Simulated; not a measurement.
# BaWO4: a trial structure relaxed, part 2 of 4

Aim: relax BaWO4 from this start, structure listed in a database for this formula (I4_1, No. 80), and see where it ends.

DFT PBE, scalar-relativistic, plane waves, PAW.

### 3 Rough relaxation on the coarse mesh

Contents of input.yaml:

```yaml
crystal:
  lattice:
    - [-2.86836, 2.86836, 6.460517]
    - [2.86836, -2.86836, 6.460517]
    - [2.86836, 2.86836, -6.460517]
  atoms:
    - { symbol: Ba, position: [0.0, 0.5, 0.5] }
    - { symbol: Ba, position: [0.25, 0.25, 0.0] }
    - { symbol: W, position: [0.505078, 0.005078, 0.5] }
    - { symbol: W, position: [0.755078, 0.755078, 0.0] }
    - { symbol: O, position: [0.905417, 0.799246, 0.358874] }
    - { symbol: O, position: [0.440372, 0.546543, 0.641126] }
    - { symbol: O, position: [0.809628, 0.203457, 0.858874] }
    - { symbol: O, position: [0.296543, 0.155417, 0.606171] }
    - { symbol: O, position: [0.953457, 0.594583, 0.893829] }
    - { symbol: O, position: [0.700754, 0.059628, 0.106171] }
    - { symbol: O, position: [0.549246, 0.690372, 0.393829] }
    - { symbol: O, position: [0.344583, 0.950754, 0.141126] }
basis:
  ecutwfc: 420
kpoints:
  mp_grid: { grid: [4, 4, 4] }
hamiltonian:
  xc: pbe
scf:
  occupations: { method: gaussian, width: 0.1 }
  lower_state_search: "off"
output:
  forces: true
  stress: true
  eigenvalues: true
relax:
  adjacent_minimum: "off"
  f_tol: 0.04
  max_steps: 70
  cell: { stress_tol: 0.4 }
```

The run is started by

```bash
$ dft run input.yaml --threads 1 --pin off --max-ram 2560MiB --backend cpu --events-out ev --progress --plain --runs-dir out
```

The program printed:

```text
Warning: RAYON_NUM_THREADS=1 ignored (pool sized by the plan → 1); use --threads N
Engine: dft, aarch64-unknown-linux-gnu
Pseudopotentials: kind: paw
Pseudopotential: Ba, paw, valence charge 10, recommended cutoff 420 eV (normal), Ba.paw
Pseudopotential: W, paw, valence charge 14, recommended cutoff 420 eV (normal), W.paw
Pseudopotential: O, paw, valence charge 6, recommended cutoff 420 eV (normal), O.paw
Functional definition: PBE
  parameter kappa = 0.804
  parameter beta = 0.06672455060314922
  exchange = pbe_x(kappa = kappa, mu = beta*pi^2/3)
  correlation = pbe_c(beta = beta)
Crystal: 12 atoms, lattice volume = 212.615 Å³
Basis set: ecut = 420 eV, 4181 PW (Γ), exchange–correlation on 108×108×108 points (8 copies of the dense FFT grid, shifted against one another)
Bands: 60, of which v1, the nominal top of the filled ones, is band 48 counted from 1 (47 counted from 0)
Symmetry: 4 space group operations
Space group: I41 (ITA 80), of the structure as read, at distance tolerance 6.0e-5 Å
k-points: 14 of 64 (time reversal used)
Non-local potential: Ba, projectors of the file, l = 0: 3, l = 1: 2, l = 2: 2, l = 3: 2
Non-local potential: W, projectors of the file, l = 0: 3, l = 1: 2, l = 2: 2, l = 3: 1
Non-local potential: O, projectors of the file, l = 0: 2, l = 1: 2, l = 2: 1
PAW form: soft (Blöchl's): semilocal exchange-correlation on the pseudo side does not see the compensation charge
PAW one-centre angular grid: Ba, 194 points (default); XC on 64 Gauss nodes
PAW one-centre angular grid: W, 590 points (default); XC on 64 Gauss nodes
PAW one-centre angular grid: O, 110 points (default); XC on 64 Gauss nodes
Initial density: superposition of atomic densities (neutral atoms: chi_scale 0, normalization atom), corrected by the library's trained network
Initial wavefunctions: pseudopotential atomic-orbital guess
Functional: x = pbe(κ = 0.804, μ = 0.2195149727645171), c = pbe(β = 0.06672455060314922)
SCF iter   1: F=—  HF=-37220.414720 eV  |F-HF|=—  |Δ(HF+E_count)|=         —  Δρ=1.24e-3  dr2=2.33e-3  ethr=1.77e-3  ⟨swp⟩=8.6  Hψ=3828  notcnv=0
preconditioner: auto → Resta (q_TF=auto, 2.390 Å⁻¹)  ε∞=4.4  [insulator: Δε(μ)=4.462 eV  Ē_g=11.980 eV  σ=0.100 eV  W_gap=1.00  n_scr=36 (ndim 8)  ℏωp=22.2 eV  f_vac=0.066  D(μ)=0.00/eV (n_scr^D=0)  ε∞_Penn≈4.4]
SCF iter   2: F=—  HF=-37220.416959 eV  |F-HF|=—  |Δ(HF+E_count)|=   2.24e-3  Δρ=7.60e-4  dr2=6.86e-4  ethr=2.43e-6  ⟨swp⟩=2.0  Hψ=1636  notcnv=0
SCF iter   3: F=—  HF=-37220.417454 eV  |F-HF|=—  |Δ(HF+E_count)|=   4.95e-4  Δρ=3.42e-4  dr2=2.23e-4  ethr=7.14e-7  ⟨swp⟩=2.0  Hψ=1209  notcnv=0
SCF iter   4: F=—  HF=-37220.417709 eV  |F-HF|=—  |Δ(HF+E_count)|=   2.55e-4  Δρ=1.07e-4  dr2=2.17e-5  ethr=2.33e-7  ⟨swp⟩=2.0  Hψ=1167  notcnv=0
SCF iter   5: F=—  HF=-37220.417577 eV  |F-HF|=—  |Δ(HF+E_count)|=   1.32e-4  Δρ=2.84e-5  dr2=3.52e-6  ethr=2.26e-8  ⟨swp⟩=2.4  Hψ=1328  notcnv=0
SCF iter   6: F=—  HF=-37220.417578 eV  |F-HF|=—  |Δ(HF+E_count)|=   8.09e-7  Δρ=1.39e-5  dr2=9.36e-7  ethr=3.67e-9  ⟨swp⟩=2.1  Hψ=1168  notcnv=0
SCF iter   7: F=—  HF=-37220.417578 eV  |F-HF|=—  |Δ(HF+E_count)|=   1.82e-7  Δρ=1.12e-5  dr2=3.04e-7  ethr=9.75e-10  ⟨swp⟩=2.0  Hψ=1065  notcnv=0
SCF iter   8: F=-37220.417578 eV  HF=-37220.417578 eV  |F-HF|=2.40e-8  |Δ(HF+E_count)|=   3.92e-8  Δρ=4.08e-6  dr2=5.06e-8  ethr=1.04e-10  ⟨swp⟩=10.0  Hψ=4006  notcnv=0
SCF 1 converged in 8 iterations: F = -37220.417578 eV  dr2 = 5.06e-8
relax step   1: F+E_penalty+E_count = -37220.41757792 eV  Δ(F+E_penalty+E_count) = +0.000e0 eV  max|allowed force component| = 3.146e0 eV/Å  Δτ_max = 0.0000 Å  P = -3.323 GPa  Ω = 212.615 Å³  (8 SCF iters, dr2 threshold 1.00e-7 eV, accepted)
Crystal: 12 atoms, lattice volume = 201.940 Å³
Basis set: ecut = 420 eV, 3949 PW (Γ), exchange–correlation on 108×108×108 points (8 copies of the dense FFT grid, shifted against one another)
Initial density: handed on by an earlier stage of this run
Initial wavefunctions: those handed on with the density
iter 1 solved again at ethr=2.71e-4 eV; its pass at ethr=3.10e-3 eV (dr2=2.60e-1 eV) is discarded
SCF iter   1: F=—  HF=-37220.696072 eV  |F-HF|=—  |Δ(HF+E_count)|=         —  Δρ=1.25e-2  dr2=2.60e-1  ethr=2.71e-4  ⟨swp⟩=1.0  Hψ=4610  notcnv=0
preconditioner: auto → Resta (q_TF=auto, 2.410 Å⁻¹)  ε∞=4.5  [insulator: Δε(μ)=4.760 eV  Ē_g=12.252 eV  σ=0.100 eV  W_gap=1.00  n_scr=36 (ndim 8)  ℏωp=22.8 eV  f_vac=0.047  D(μ)=0.00/eV (n_scr^D=0)  ε∞_Penn≈4.5]
SCF iter   2: F=—  HF=-37220.654207 eV  |F-HF|=—  |Δ(HF+E_count)|=   4.19e-2  Δρ=6.42e-3  dr2=6.12e-2  ethr=2.71e-4  ⟨swp⟩=2.0  Hψ=1347  notcnv=0
SCF iter   3: F=—  HF=-37220.644501 eV  |F-HF|=—  |Δ(HF+E_count)|=   9.71e-3  Δρ=3.41e-3  dr2=2.25e-2  ethr=6.38e-5  ⟨swp⟩=2.0  Hψ=1190  notcnv=0
SCF iter   4: F=—  HF=-37220.640647 eV  |F-HF|=—  |Δ(HF+E_count)|=   3.85e-3  Δρ=6.67e-4  dr2=8.28e-4  ethr=2.34e-5  ⟨swp⟩=2.1  Hψ=1170  notcnv=0
SCF iter   5: F=—  HF=-37220.640911 eV  |F-HF|=—  |Δ(HF+E_count)|=   2.64e-4  Δρ=4.31e-4  dr2=3.72e-4  ethr=8.63e-7  ⟨swp⟩=2.1  Hψ=1369  notcnv=0
SCF iter   6: F=—  HF=-37220.640871 eV  |F-HF|=—  |Δ(HF+E_count)|=   4.03e-5  Δρ=1.20e-4  dr2=2.94e-5  ethr=3.87e-7  ⟨swp⟩=2.0  Hψ=1230  notcnv=0
SCF iter   7: F=—  HF=-37220.640888 eV  |F-HF|=—  |Δ(HF+E_count)|=   1.75e-5  Δρ=3.25e-5  dr2=2.78e-6  ethr=3.06e-8  ⟨swp⟩=2.0  Hψ=1411  notcnv=0
SCF iter   8: F=-37220.640894 eV  HF=-37220.640894 eV  |F-HF|=3.85e-7  |Δ(HF+E_count)|=   5.11e-6  Δρ=8.06e-6  dr2=2.13e-7  ethr=1.25e-9  ⟨swp⟩=7.9  Hψ=3943  notcnv=0
SCF 2 converged in 8 iterations: F = -37220.640894 eV  dr2 = 2.13e-7
relax step   2: F+E_penalty+E_count = -37220.64089397 eV  Δ(F+E_penalty+E_count) = -2.233e-1 eV  max|allowed force component| = 3.261e-1 eV/Å  Δτ_max = 0.0791 Å  P = +1.639 GPa  Ω = 201.940 Å³  energy of the carried Pulay correction = +3.058e-2 eV  (8 SCF iters, dr2 threshold 1.20e-6 eV, accepted)
Crystal: 12 atoms, lattice volume = 209.361 Å³
Basis set: ecut = 420 eV, 4173 PW (Γ), exchange–correlation on 108×108×108 points (8 copies of the dense FFT grid, shifted against one another)
iter 1 solved again at ethr=1.35e-4 eV; its pass at ethr=3.10e-3 eV (dr2=1.30e-1 eV) is discarded
SCF iter   1: F=—  HF=-37220.732534 eV  |F-HF|=—  |Δ(HF+E_count)|=         —  Δρ=5.68e-3  dr2=1.30e-1  ethr=1.35e-4  ⟨swp⟩=1.0  Hψ=4051  notcnv=0
preconditioner: auto → Resta (q_TF=auto, 2.396 Å⁻¹)  ε∞=4.4  [insulator: Δε(μ)=4.666 eV  Ē_g=12.143 eV  σ=0.100 eV  W_gap=1.00  n_scr=36 (ndim 8)  ℏωp=22.4 eV  f_vac=0.070  D(μ)=0.00/eV (n_scr^D=0)  ε∞_Penn≈4.4]
SCF iter   2: F=—  HF=-37220.708921 eV  |F-HF|=—  |Δ(HF+E_count)|=   2.36e-2  Δρ=3.36e-3  dr2=2.65e-2  ethr=1.35e-4  ⟨swp⟩=2.1  Hψ=1248  notcnv=0
SCF iter   3: F=—  HF=-37220.703504 eV  |F-HF|=—  |Δ(HF+E_count)|=   5.42e-3  Δρ=1.68e-3  dr2=1.10e-2  ethr=2.76e-5  ⟨swp⟩=2.0  Hψ=1202  notcnv=0
SCF iter   4: F=—  HF=-37220.700910 eV  |F-HF|=—  |Δ(HF+E_count)|=   2.59e-3  Δρ=4.35e-4  dr2=6.16e-4  ethr=1.15e-5  ⟨swp⟩=2.7  Hψ=1301  notcnv=0
SCF iter   5: F=—  HF=-37220.700809 eV  |F-HF|=—  |Δ(HF+E_count)|=   1.00e-4  Δρ=1.59e-4  dr2=5.39e-5  ethr=6.42e-7  ⟨swp⟩=2.3  Hψ=1389  notcnv=0
SCF iter   6: F=—  HF=-37220.700852 eV  |F-HF|=—  |Δ(HF+E_count)|=   4.22e-5  Δρ=1.83e-4  dr2=6.52e-5  ethr=5.62e-8  ⟨swp⟩=2.0  Hψ=1452  notcnv=0
SCF iter   7: F=-37220.700845 eV  HF=-37220.700843 eV  |F-HF|=1.20e-6  |Δ(HF+E_count)|=   8.21e-6  Δρ=2.35e-5  dr2=1.18e-6  ethr=1.25e-9  ⟨swp⟩=7.9  Hψ=5013  notcnv=0
SCF 3 converged in 7 iterations: F = -37220.700845 eV  dr2 = 1.18e-6
relax step   3: F+E_penalty+E_count = -37220.70084456 eV  Δ(F+E_penalty+E_count) = -5.995e-2 eV  max|allowed force component| = 1.557e-1 eV/Å  Δτ_max = 0.0496 Å  P = -0.058 GPa  Ω = 209.361 Å³  energy of the carried Pulay correction = +9.159e-3 eV  (7 SCF iters, dr2 threshold 1.20e-6 eV, accepted)
[... 12 lines left out ...]
relax step   4: F+E_penalty+E_count = -37220.70823201 eV  Δ(F+E_penalty+E_count) = -7.387e-3 eV  max|allowed force component| = 1.254e-1 eV/Å  Δτ_max = 0.0438 Å  P = -0.258 GPa  Ω = 209.381 Å³  energy of the carried Pulay correction = +9.103e-3 eV  (7 SCF iters, dr2 threshold 1.20e-6 eV, accepted)
[... 11 lines left out ...]
relax step   5: F+E_penalty+E_count = -37220.71295118 eV  Δ(F+E_penalty+E_count) = -4.719e-3 eV  max|allowed force component| = 4.503e-2 eV/Å  Δτ_max = 0.0166 Å  P = -0.049 GPa  Ω = 208.770 Å³  energy of the carried Pulay correction = +1.084e-2 eV  (6 SCF iters, dr2 threshold 9.84e-7 eV, accepted)
[... 10 lines left out ...]
relax step   6: F+E_penalty+E_count = -37220.71424097 eV  Δ(F+E_penalty+E_count) = -1.290e-3 eV  max|allowed force component| = 1.093e-3 eV/Å  Δτ_max = 0.0100 Å  P = -0.004 GPa  Ω = 208.598 Å³  energy of the carried Pulay correction = +1.133e-2 eV  (6 SCF iters, dr2 threshold 1.27e-7 eV, accepted)
Initial wavefunctions: pseudopotential atomic-orbital guess (no wavefunctions were taken with the density)
iter 1 solved again at ethr=1.60e-7 eV; its pass at ethr=3.10e-3 eV (dr2=1.54e-4 eV) is discarded
SCF iter   1: F=—  HF=-37220.703562 eV  |F-HF|=—  |Δ(HF+E_count)|=         —  Δρ=1.36e-4  dr2=5.42e-6  ethr=1.60e-7  ⟨swp⟩=3.1  Hψ=6217  notcnv=0
preconditioner: auto → Resta (q_TF=auto, 2.397 Å⁻¹)  ε∞=4.4  [insulator: Δε(μ)=4.723 eV  Ē_g=12.183 eV  σ=0.100 eV  W_gap=1.00  n_scr=36 (ndim 8)  ℏωp=22.4 eV  f_vac=0.062  D(μ)=0.00/eV (n_scr^D=0)  ε∞_Penn≈4.4]
SCF iter   2: F=—  HF=-37220.703557 eV  |F-HF|=—  |Δ(HF+E_count)|=   4.78e-6  Δρ=6.68e-5  dr2=2.01e-6  ethr=5.65e-9  ⟨swp⟩=2.0  Hψ=1481  notcnv=0
SCF iter   3: F=—  HF=-37220.703560 eV  |F-HF|=—  |Δ(HF+E_count)|=   2.55e-6  Δρ=2.89e-5  dr2=4.03e-7  ethr=2.09e-9  ⟨swp⟩=2.0  Hψ=1076  notcnv=0
SCF iter   4: F=-37220.703560 eV  HF=-37220.703560 eV  |F-HF|=7.47e-9  |Δ(HF+E_count)|=   5.04e-7  Δρ=3.07e-6  dr2=7.12e-9  ethr=8.00e-12  ⟨swp⟩=6.5  Hψ=4744  notcnv=0
SCF 7 converged in 4 iterations: F = -37220.703560 eV  dr2 = 7.12e-9
relax step   7: F+E_penalty+E_count = -37220.70356047 eV  Δ(F+E_penalty+E_count) = +1.068e-2 eV  max|allowed force component| = 1.061e-3 eV/Å  Δτ_max = 0.0000 Å  P = -0.095 GPa  Ω = 208.598 Å³  stress off target by 1.02e-1 GPa  SCF on the basis re-selected at this cell (its energy is not comparable with the rows above)  (4 SCF iters)
basis re-selected at this cell: Δ(F+E_penalty+E_count) = +1.068e-2 eV, ΔP = -0.091 GPa vs the last step (what re-selecting the basis moved, of the pressure what is left beyond the Pulay correction that the steps carried, after the strain that the cell walked since its last selection, with what the two solves' SCF thresholds leave and, on support functions, any second-order correction that the steps lacked; it is no measure of the basis error at this ecutwfc). This SCF's stress stands 1.02e-1 GPa from its target on what of the cell is left free (relax.cell.stress_tol is 4.00e-1 GPa) and its largest allowed force component is 1.06e-3 eV/Å (relax.f_tol is 4.00e-2 eV/Å): within both
SCF converged after 4 iterations
Free energy (F): -37220.703560 eV
Harris-Foulkes:  -37220.703560 eV  (|F-HF|=7.47e-9)
Internal energy: -37220.703560 eV  (E = F + TS)
E sigma→0 (E₀):  -37220.703560 eV
Fermi energy:    7.950573 eV
--- Per-component energies (eV) ---
  E_band       = -760.659968
  E_kinetic    = 2625.600044
  E_local      = -6815.723044  (includes V_loc(G=0)·N_el)
  E_nonlocal   = 496.237565
  E_hartree    = 2516.646912
  E_xc         = -1457.218426
  E_vxc        = -1496.655054  (∫ρ·V_xc dr)
  E_paw        = -28838.448144  (= ΣΔE_a)
  E_vpaw       = -603.429353  (= ΣTr[D̂ρ^β])
  E_aug_tail   = 0.019383  (compensation charges beyond the density's cutoff)
  E_ewald      = -5747.817850
  E_smearing   = -0.000000  (= −TS)
  E_closure    = 0.000000  (closes the sum)
  Σ components = -37220.703560   (vs F -37220.703560, Δ=0.00e0)
--- Forces (eV/Å), atoms counted from 1 ---
  atom   1  Ba     0.00000000    -0.00000000    -0.00106432
  atom   2  Ba    -0.00000000     0.00000000    -0.00106432
  atom   3  W      0.00000000    -0.00000000     0.00020588
  atom   4  W     -0.00000000     0.00000000     0.00020588
  atom   5  O      0.00050419    -0.00027454     0.00086390
  atom   6  O     -0.00050419     0.00027454     0.00086390
  atom   7  O      0.00023935    -0.00005251    -0.00044609
  atom   8  O     -0.00027454    -0.00050419     0.00086390
  atom   9  O      0.00005251     0.00023935    -0.00044609
  atom  10  O     -0.00005251    -0.00023935    -0.00044609
  atom  11  O      0.00027454     0.00050419     0.00086390
  atom  12  O     -0.00023935     0.00005251    -0.00044609
  max |Σ_I F_I| component: 4.56e-5 eV/Å
--- Stress (GPa, compression-positive) ---
       -0.102052      -0.000000      -0.000000
        0.000000      -0.102052      -0.000000
       -0.000000      -0.000000      -0.080931
  P = ⅓ Tr σ = -0.0950 GPa (-0.950 kbar)
--- Band table (eV; the first three rows and the last of 14) ---
  k-point 0: bands = ["-67.5098", "-67.5097", "-31.9603", "-31.9603", "-31.9589", "-31.9589", "-31.9503", "-31.9441", "-18.7999", "-18.7282", "-10.8352", "-10.5129", "-10.3526", "-10.1843", "-10.1843", "-10.1592", "-10.0617", "-10.0617", "-4.0694", "-4.0694", "-4.0509", "-3.8746", "-3.8746", "-3.8545", "2.1255", "2.2183", "2.2183", "2.3139", "2.3281", "2.6527", "2.7848", "2.8285", "2.8285", "2.8449", "3.0124", "3.0449", "4.2514", "4.4416", "4.4416", "4.7359", "4.7627", "4.7627", "4.8076", "5.1318", "5.1318", "5.3761", "5.5891", "5.5891", "10.3257", "10.5559", "10.6927", "10.8905", "11.0415", "11.7186", "11.7186", "12.1634", "12.3413", "12.3413", "12.6790", "12.9498"]
  k-point 1: bands = ["-67.5098", "-67.5097", "-31.9602", "-31.9601", "-31.9594", "-31.9591", "-31.9492", "-31.9448", "-18.7875", "-18.7377", "-10.8369", "-10.5648", "-10.3016", "-10.1963", "-10.1891", "-10.1252", "-10.1010", "-10.0517", "-4.0711", "-4.0407", "-4.0250", "-3.9114", "-3.8779", "-3.8581", "2.0490", "2.1090", "2.3104", "2.3782", "2.4458", "2.6179", "2.6590", "2.7973", "2.8396", "2.9548", "3.0175", "3.2808", "4.1501", "4.2667", "4.3561", "4.6602", "4.8744", "4.8981", "4.9077", "5.2055", "5.2385", "5.2422", "5.3201", "5.5086", "10.4716", "10.6350", "10.6744", "10.9711", "11.6335", "11.6918", "12.0512", "12.1137", "12.2610", "12.5235", "12.8464", "13.1063"]
  k-point 2: bands = ["-67.5097", "-67.5097", "-31.9600", "-31.9600", "-31.9596", "-31.9596", "-31.9468", "-31.9468", "-18.7617", "-18.7617", "-10.6929", "-10.6929", "-10.2187", "-10.2187", "-10.1486", "-10.1485", "-10.1312", "-10.1312", "-4.0401", "-4.0401", "-3.9903", "-3.9903", "-3.8813", "-3.8812", "2.2123", "2.2123", "2.3094", "2.3095", "2.5550", "2.5551", "2.7181", "2.7183", "2.8454", "2.8454", "3.2268", "3.2268", "4.2356", "4.2356", "4.4177", "4.4178", "4.9240", "4.9240", "5.0349", "5.0350", "5.2631", "5.2633", "5.3580", "5.3581", "10.4485", "10.4486", "10.8887", "10.8887", "11.7417", "11.7417", "11.9367", "11.9368", "12.5257", "12.5258", "12.9984", "12.9987"]
  k-point 13: bands = ["-67.5097", "-67.5097", "-31.9611", "-31.9611", "-31.9580", "-31.9580", "-31.9472", "-31.9472", "-18.7639", "-18.7639", "-10.7641", "-10.7641", "-10.2022", "-10.2020", "-10.1592", "-10.1592", "-10.0423", "-10.0423", "-4.0489", "-4.0489", "-3.9513", "-3.9513", "-3.9054", "-3.9052", "2.1275", "2.1275", "2.3162", "2.3162", "2.4461", "2.4461", "2.6692", "2.6694", "2.7315", "2.7315", "3.4496", "3.4496", "4.0864", "4.0866", "4.2464", "4.2464", "4.9433", "4.9434", "5.2914", "5.2914", "5.3445", "5.3446", "5.4910", "5.4910", "10.3120", "10.3120", "10.5965", "10.5965", "11.6721", "11.6724", "12.4860", "12.4862", "12.5350", "12.5350", "12.6701", "12.6701"]
--- Relaxed structure (6 steps of the walk, 6 accepted, 1 SCFs on fresh bases) ---
  F+E_penalty+E_count = -37220.70356047 eV   max|allowed force component| = 1.061e-3 eV/Å   (the final SCF, on the basis selected at the relaxed cell)
  cell:  # Å, volume = 208.5984 Å³
    - [-2.846346061955239, 2.846346061955239, 6.436883052824577]
    - [2.846346061955239, -2.846346061955239, 6.436883052824577]
    - [2.846346061955239, 2.846346061955239, -6.436883052824577]
  atoms:
    - { symbol: Ba, position: [0.0008655327153016804, 0.5008655327153017, 0.49999999999999994] }
    - { symbol: Ba, position: [0.2508655327153017, 0.2508655327153017, 7.704925921237778e-20] }
    - { symbol: W, position: [0.5008421240206601, 0.0008421240206600906, 0.49999999999999994] }
    - { symbol: W, position: [0.7508421240206601, 0.7508421240206601, 7.704925921239333e-20] }
    - { symbol: O, position: [0.905379230324572, 0.7945584562458224, 0.3537409347986874] }
    - { symbol: O, position: [0.44081752144713515, 0.5516382955258846, 0.6462590652013125] }
    - { symbol: O, position: [0.8108622872457152, 0.200048971719422, 0.8537376674728059] }
    - { symbol: O, position: [0.3016382955258846, 0.15537923032457204, 0.6108207740787496] }
    - { symbol: O, position: [0.9500489717194219, 0.5963113042466157, 0.8891866844737069] }
    - { symbol: O, position: [0.707124619772909, 0.06086228724571502, 0.11081331552629309] }
    - { symbol: O, position: [0.5445584562458226, 0.690817521447135, 0.3891792259212504] }
    - { symbol: O, position: [0.34631130424661594, 0.9571246197729091, 0.14626233252719387] }
```

It took 2.4 min on 1 thread of Arm Neoverse V1, shared host; peak memory 0.53 GiB.

The steps of the relaxation:

```csv
step,energy from step 1 (eV/cell),largest force component (eV/Å),pressure (GPa),volume (Å³)
1,0.0000,3.1456,-3.32,212.62
2,-0.2233,0.3261,1.64,201.94
3,-0.2833,0.1557,-0.06,209.36
4,-0.2907,0.1254,-0.26,209.38
5,-0.2954,0.0450,-0.05,208.77
6,-0.2967,0.0011,0.00,208.60
7,-0.2860,0.0011,-0.10,208.60
```

Step 1 is the start. Step 7 repeats the geometry before it on a plane-wave basis chosen anew for that cell, so its energy need not be comparable with the rows above.

Lengths and angles in the start's conventional setting:

|  | before | after | change |
| --- | --- | --- | --- |
| a (Å) | 5.737 | 5.693 | -0.8 % |
| b (Å) | 5.737 | 5.693 | -0.8 % |
| c (Å) | 12.921 | 12.874 | -0.4 % |
| volume (Å³/atom) | 17.72 | 17.38 | -1.9 % |
| shortest distance (Å) | 1.781 | 1.797 | +0.9 % |
| space group (0.01 Å) | I4_1 | I4_1/a | changed |

(Continued in part 3 of 4.)
